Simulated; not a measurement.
# SnO2: stress in a strained cell, part 2 of 2

SnO2 is deformed so: equal xx and yy strain of -2 %. What stress and forces result, by LAPW, PAW and all-electron datasets made for the crystal?

DFT PBE; a database cell (COD). «Crystal datasets» are all-electron PAW datasets made for this crystal.

## Step 5: Datasets made for this crystal

input.yaml

```yaml
crystal:
  lattice:
    - [4.642603, 0.0, 0.0]
    - [0.0, 4.642603, 0.0]
    - [0.0, 0.0, 3.1864]
  atoms:
    - { symbol: Sn, position: [0.0, 0.0, 0.0] }
    - { symbol: Sn, position: [0.5, 0.5, 0.5] }
    - { symbol: O, position: [0.30562, 0.30562, 0.0] }
    - { symbol: O, position: [0.19438, 0.80562, 0.5] }
    - { symbol: O, position: [0.69438, 0.69438, 0.0] }
    - { symbol: O, position: [0.80562, 0.19438, 0.5] }
kpoints:
  mp_grid: { grid: [4, 4, 6] }
scf:
  occupations: { method: fermi_dirac, width: 0.03 }
hamiltonian:
  xc: pbe
  pseudopotentials: { kind: all_electron, datasets: crystal }
output:
  forces: true
  stress: true
  eigenvalues: true
  efg: { contact_densities: true }
```

Run with:

```sh
> dft run input.yaml --threads 2 --pin off --max-ram 6144MiB --backend cpu --events-out ev --progress --plain --runs-dir out
```

What it wrote:

```text
hamiltonian.pseudopotentials.datasets: crystal makes datasets for this crystal and solves the spheres of its atoms anew in each pass: cutoff 480.0 eV, the density's 1920.0 eV; for an error of 0.50 meV an atom under PBE, 3.0 meV for the cell; an energy difference from a run of another recipe may be off by several times the error for the cell, under r2SCAN by more, where some 0.1 meV an atom stays at smaller errors; O in spheres of 0.894 Å, 6 of its electrons in bands; Sn in spheres of 1.106 Å, 14 of its electrons in bands, 8 on its site; only band paths and densities of states list, in semicore columns, the levels of the semicore shells that are solved separately: 4s of Sn, 4p of Sn
Sn: output.efg is read without spin–orbit coupling, which moves field gradients at and beside such atoms by some per cent and up to a factor of two; PAW files take it under magnetization.noncollinear and magnetization.spin_orbit
Engine: dft
Pseudopotentials: kind: all_electron
Pseudopotential: Sn, paw, valence charge 22, recommended cutoff 480 eV (normal), Koelling and Harmon's equation, gaussian nucleus
Pseudopotential: O, paw, valence charge 6, recommended cutoff 480 eV (normal), Koelling and Harmon's equation, gaussian nucleus
Functional definition: PBE
  parameter kappa = 0.804
  parameter beta = 0.06672455060314922
  exchange = pbe_x(kappa = kappa, mu = beta*pi^2/3)
  correlation = pbe_c(beta = beta)
Crystal: 6 atoms, lattice volume = 68.679 Å³
Basis set: ecut = 480 eV, 1623 PW (Γ), exchange–correlation on 72×72×48 points (8 copies of the dense FFT grid, shifted against one another)
Bands: 32, of which v1, the nominal top of the filled ones, is band 26 counted from 1 (25 counted from 0)
Symmetry: 16 space group operations
Space group: P42/mnm (ITA 136), of the structure as read, at distance tolerance 4.1e-5 Å
k-points: 24 of 96
Non-local potential: Sn, projectors of the file, l = 0: 1, l = 1: 1, l = 2: 2
Non-local potential: O, projectors of the file, l = 0: 1, l = 1: 2
PAW form: soft (Blöchl's): semilocal exchange-correlation on the pseudo side does not see the compensation charge
PAW one-centre angular grid: Sn, 590 points (default); XC on its mesh's 1791 points in the sphere
PAW one-centre angular grid: O, 110 points (default); XC on its mesh's 1907 points in the sphere
Initial density: superposition of atomic densities (neutral atoms: chi_scale 0, normalization atom)
Initial wavefunctions: pseudopotential atomic-orbital guess
Functional: x = pbe(κ = 0.804, μ = 0.2195149727645171), c = pbe(β = 0.06672455060314922)
iter 1 solved again at ethr=4.20e-2 eV; its pass at ethr=1.00e-1 eV (dr2=2.18e1 eV) is discarded
SCF iter   1: F=—  HF=-344377.939184 eV  |F-HF|=—  |Δ(HF+E_count)|=         —  Δρ=1.86e-1  dr2=2.18e1  ethr=4.20e-2  ⟨swp⟩=2.0  Hψ=3682  notcnv=0
preconditioner: auto → Resta (q_TF=auto, 2.605 Å⁻¹)  ε∞=3.6  [insulator: Δε(μ)=3.922 eV  Ē_g=20.002 eV  σ=0.030 eV  W_gap=1.00  n_scr=18 (ndim 8)  ℏωp=32.3 eV  f_vac=0.000  D(μ)=0.00/eV (n_scr^D=0)  ε∞_Penn≈3.6]
iter 2 solved again at ethr=1.58e-3 eV; its pass at ethr=4.19e-2 eV (dr2=8.21e-1 eV) is discarded
SCF iter   2: F=—  HF=-344371.958804 eV  |F-HF|=—  |Δ(HF+E_count)|=    5.98e0  Δρ=5.04e-2  dr2=8.19e-1  ethr=1.58e-3  ⟨swp⟩=2.9  Hψ=3502  notcnv=0  defer=7
SCF iter   3: F=—  HF=-344371.821380 eV  |F-HF|=—  |Δ(HF+E_count)|=   1.37e-1  Δρ=2.76e-2  dr2=2.72e-1  ethr=1.57e-3  ⟨swp⟩=2.2  Hψ=1546  notcnv=0  defer=4
SCF iter   4: F=—  HF=-344371.810384 eV  |F-HF|=—  |Δ(HF+E_count)|=   1.10e-2  Δρ=4.38e-3  dr2=5.88e-3  ethr=5.23e-4  ⟨swp⟩=3.9  Hψ=1942  notcnv=0  defer=4
SCF iter   5: F=—  HF=-344371.815881 eV  |F-HF|=—  |Δ(HF+E_count)|=   5.50e-3  Δρ=6.69e-4  dr2=2.20e-4  ethr=1.13e-5  ⟨swp⟩=3.4  Hψ=1998  notcnv=0  defer=8
SCF iter   6: F=—  HF=-344371.815981 eV  |F-HF|=—  |Δ(HF+E_count)|=   1.01e-4  Δρ=3.06e-4  dr2=4.68e-5  ethr=4.23e-7  ⟨swp⟩=3.1  Hψ=2250  notcnv=0  defer=3
SCF iter   7: F=—  HF=-344371.815984 eV  |F-HF|=—  |Δ(HF+E_count)|=   2.29e-6  Δρ=7.58e-5  dr2=2.34e-6  ethr=9.00e-8  ⟨swp⟩=3.1  Hψ=1911  notcnv=0
SCF iter   8: F=—  HF=-344371.815986 eV  |F-HF|=—  |Δ(HF+E_count)|=   2.15e-6  Δρ=1.64e-5  dr2=1.23e-7  ethr=4.50e-9  ⟨swp⟩=3.0  Hψ=1687  notcnv=0
SCF iter   9: F=-344371.815986 eV  HF=-344371.815986 eV  |F-HF|=9.31e-10  |Δ(HF+E_count)|=   1.17e-8  Δρ=2.09e-6  dr2=2.38e-9  ethr=2.37e-10  ⟨swp⟩=3.0  Hψ=1708  notcnv=0
SCF 1 converged in 9 iterations: F = -344371.815978 eV  dr2 = 2.38e-9
  Residual-converged pass: ⟨swp⟩=2.5  Hψ=1403  notcnv=0  max |occ|·‖R‖ = 6.7e-6 eV (tolerance 6.7e-6 eV)  dr2=2.50e-9  dr2_onsite=8.50e-10  max |Δocc| = 7.5e-19
SCF converged after 9 iterations
Free energy (F): -344371.815978 eV
Harris-Foulkes:  -344371.815978 eV  (|F-HF|=9.31e-10)
Internal energy: -344371.815978 eV  (E = F + TS)
E sigma→0 (E₀):  -344371.815978 eV
Past the cutoff: the bands carry plane waves up to 1.75 times it, of which those up to 1.5 times it add -0.000223 eV an atom, each by itself; the spheres take 0.000164 eV an atom off the energy for waves past 1.75 times it
By the cutoff:   a pressure is off by up to 0.007 GPa (1.2 times the spheres' own share and the shells' term, over an atom's volume, and 0.004 GPa: a bound that held against runs at twice the plane waves)
Past the cutoffs: a stress includes 0.0023 GPa for waves and charges beyond them, in addition to the slope of what the spheres take
In the spheres:  the bands' charges fall short by 7.7e-7 e at most (sound up to 1e-3), those of shells solved beside the bands by 2.3e-7 e (sound up to 5e-4)
Fermi energy:    13.387658 eV
--- Per-component energies (eV) ---
  The terms above E_closure are by the made datasets' own strengths, without shells solved beside the bands.
--- Forces (eV/Å), atoms counted from 1 ---
  atom   1  Sn     0.00000000    -0.00000000     0.00000000
  atom   2  Sn     0.00000000    -0.00000000    -0.00000000
  atom   3  O     -0.02516098    -0.02516098    -0.00000000
  atom   4  O      0.02516098    -0.02516098     0.00000000
  atom   5  O      0.02516098     0.02516098     0.00000000
  atom   6  O     -0.02516098     0.02516098    -0.00000000
  max |Σ_I F_I| component: 1.04e-17 eV/Å
--- Stress (GPa, compression-positive) ---
       20.243030       0.000000       0.000000
        0.000000      20.243030       0.000000
        0.000000       0.000000      20.046541
  P = ⅓ Tr σ = 20.1775 GPa (201.775 kbar)
  It holds what live shells' own plane waves past their cutoff add
--- PAW observables at the nuclei: V_zz in 10²¹ V/m², potentials from the cell's mean, atoms counted from 1 ---
  atom   1  Sn V_zz =    +8.361347   η = 0.0804   by run symmetry: allowed
            electrostatic potential = -8175.117256 V   contact ρ = 1236142.564934 e/Å³
  atom   2  Sn V_zz =    +8.361347   η = 0.0804   by run symmetry: allowed
            electrostatic potential = -8175.117256 V   contact ρ = 1236142.564934 e/Å³
  atom   3  O  V_zz =    -9.880886   η = 0.1055   by run symmetry: allowed
            electrostatic potential = -628.134924 V   contact ρ = 2157.140309 e/Å³
  atom   4  O  V_zz =    -9.880886   η = 0.1055   by run symmetry: allowed
            electrostatic potential = -628.134924 V   contact ρ = 2157.140309 e/Å³
  atom   5  O  V_zz =    -9.880886   η = 0.1055   by run symmetry: allowed
            electrostatic potential = -628.134924 V   contact ρ = 2157.140309 e/Å³
  atom   6  O  V_zz =    -9.880886   η = 0.1055   by run symmetry: allowed
            electrostatic potential = -628.134924 V   contact ρ = 2157.140309 e/Å³
--- Band table (eV; the first three rows and the last of 24) ---
  k-point 0: bands = ["-8.6760", "-7.7572", "-7.4615", "-7.4409", "-7.4409", "-7.4322", "-7.2986", "-7.1906", "-7.1638", "-7.1638", "-6.5522", "-4.6491", "-4.6491", "-2.5359", "4.3079", "8.3649", "8.4159", "8.4159", "9.2830", "10.4998", "10.7450", "11.2979", "11.2979", "11.7592", "11.7592", "12.5467", "14.2286", "18.9508", "18.9798"]
  k-point 1: bands = ["-8.5444", "-7.7130", "-7.7130", "-7.5897", "-7.4586", "-7.4078", "-7.2860", "-7.2007", "-7.2007", "-7.1926", "-6.4051", "-4.2053", "-4.2053", "-2.7832", "4.2724", "8.2348", "8.6677", "8.6677", "8.9814", "9.4667", "10.3739", "10.3739", "10.5169", "11.7764", "11.7764", "12.2937", "15.6748", "19.4993", "20.0831"]
  k-point 2: bands = ["-8.2283", "-8.1327", "-8.1327", "-7.6403", "-7.2809", "-7.2569", "-7.2569", "-7.2557", "-7.2540", "-7.2019", "-5.8064", "-3.5536", "-3.4268", "-3.4268", "4.4187", "6.8596", "8.2692", "8.7884", "8.7884", "9.5001", "9.5001", "9.6949", "9.9929", "11.5243", "11.5243", "11.6250", "17.7716", "19.9176", "21.6977"]
  k-point 23: bands = ["-8.3235", "-8.3235", "-7.9088", "-7.9088", "-7.2871", "-7.2871", "-7.2146", "-7.2146", "-7.1753", "-7.1753", "-4.4857", "-4.4857", "-3.1527", "-3.1527", "4.3645", "4.3645", "7.3587", "7.3587", "9.9812", "9.9812", "10.2681", "10.2681", "11.5789", "11.5789", "11.6999", "11.6999", "17.8476", "17.8476", "21.7013"]
```

It took 11 s on 2 threads of Arm Neoverse V2, shared host; peak memory 0.81 GiB.

In short: pressure 20.18 GPa; gap on the k mesh 1.68 eV; largest force 0.036 eV/Å; Vzz Sn1 8.36 (η = 0.08), O3 -9.88 (η = 0.11) (10²¹ V/m²).

## Step 6: Stress and forces compared

Stress (GPa, compression positive):

```csv
method,xx,yy,zz,yz,xz,xy
LAPW,20.24,20.24,20.05,0.00,0.00,0.00
PAW,20.32,20.32,20.14,0.00,0.00,0.00
crystal datasets,20.24,20.24,20.05,0.00,0.00,0.00
```

Forces (eV/Å):

```csv
atom,LAPW x,LAPW y,LAPW z,PAW x,PAW y,PAW z,crystal datasets x,crystal datasets y,crystal datasets z
Sn1,0.000,0.000,0.000,0.000,0.000,0.000,0.000,0.000,0.000
Sn2,0.000,0.000,0.000,0.000,0.000,0.000,0.000,0.000,0.000
O3,-0.025,-0.025,0.000,-0.026,-0.026,0.000,-0.025,-0.025,0.000
O4,0.025,-0.025,0.000,0.026,-0.026,0.000,0.025,-0.025,0.000
O5,0.025,0.025,0.000,0.026,0.026,0.000,0.025,0.025,0.000
O6,-0.025,0.025,0.000,-0.026,0.026,0.000,-0.025,0.025,0.000
```

```
          method  pressure (GPa)  gap on the k mesh (eV)  largest force (eV/Å)  Vzz Sn1 (10²¹ V/m²)  Vzz O3 (10²¹ V/m²)  SCF cycles, all passes
            LAPW           20.18                    1.68                 0.035                    –                   –                       8
             PAW           20.26                    1.68                 0.037                 8.06              -10.01                       6
crystal datasets           20.18                    1.68                 0.036                 8.36               -9.88                       9
```

## Step 7: Results

This closing draws on all 2 parts.

```
                                 quantity                                              value
                                 pressure  LAPW 20.18, PAW 20.26, crystal datasets 20.18 GPa
largest shear or deviatoric stress (LAPW)                                           0.13 GPa
```

In words: The largest part of the stress beyond the pressure is 0.13 GPa in size, in the zz component; the atoms are carried along and not relaxed. No run of the undeformed cell stands beside it, so the pressure holds what the given cell had before the change. PAW: stress within 0.09 GPa of LAPW, forces within 1 meV/Å. Crystal datasets: stress within 0.01 GPa of LAPW, forces within 1 meV/Å.
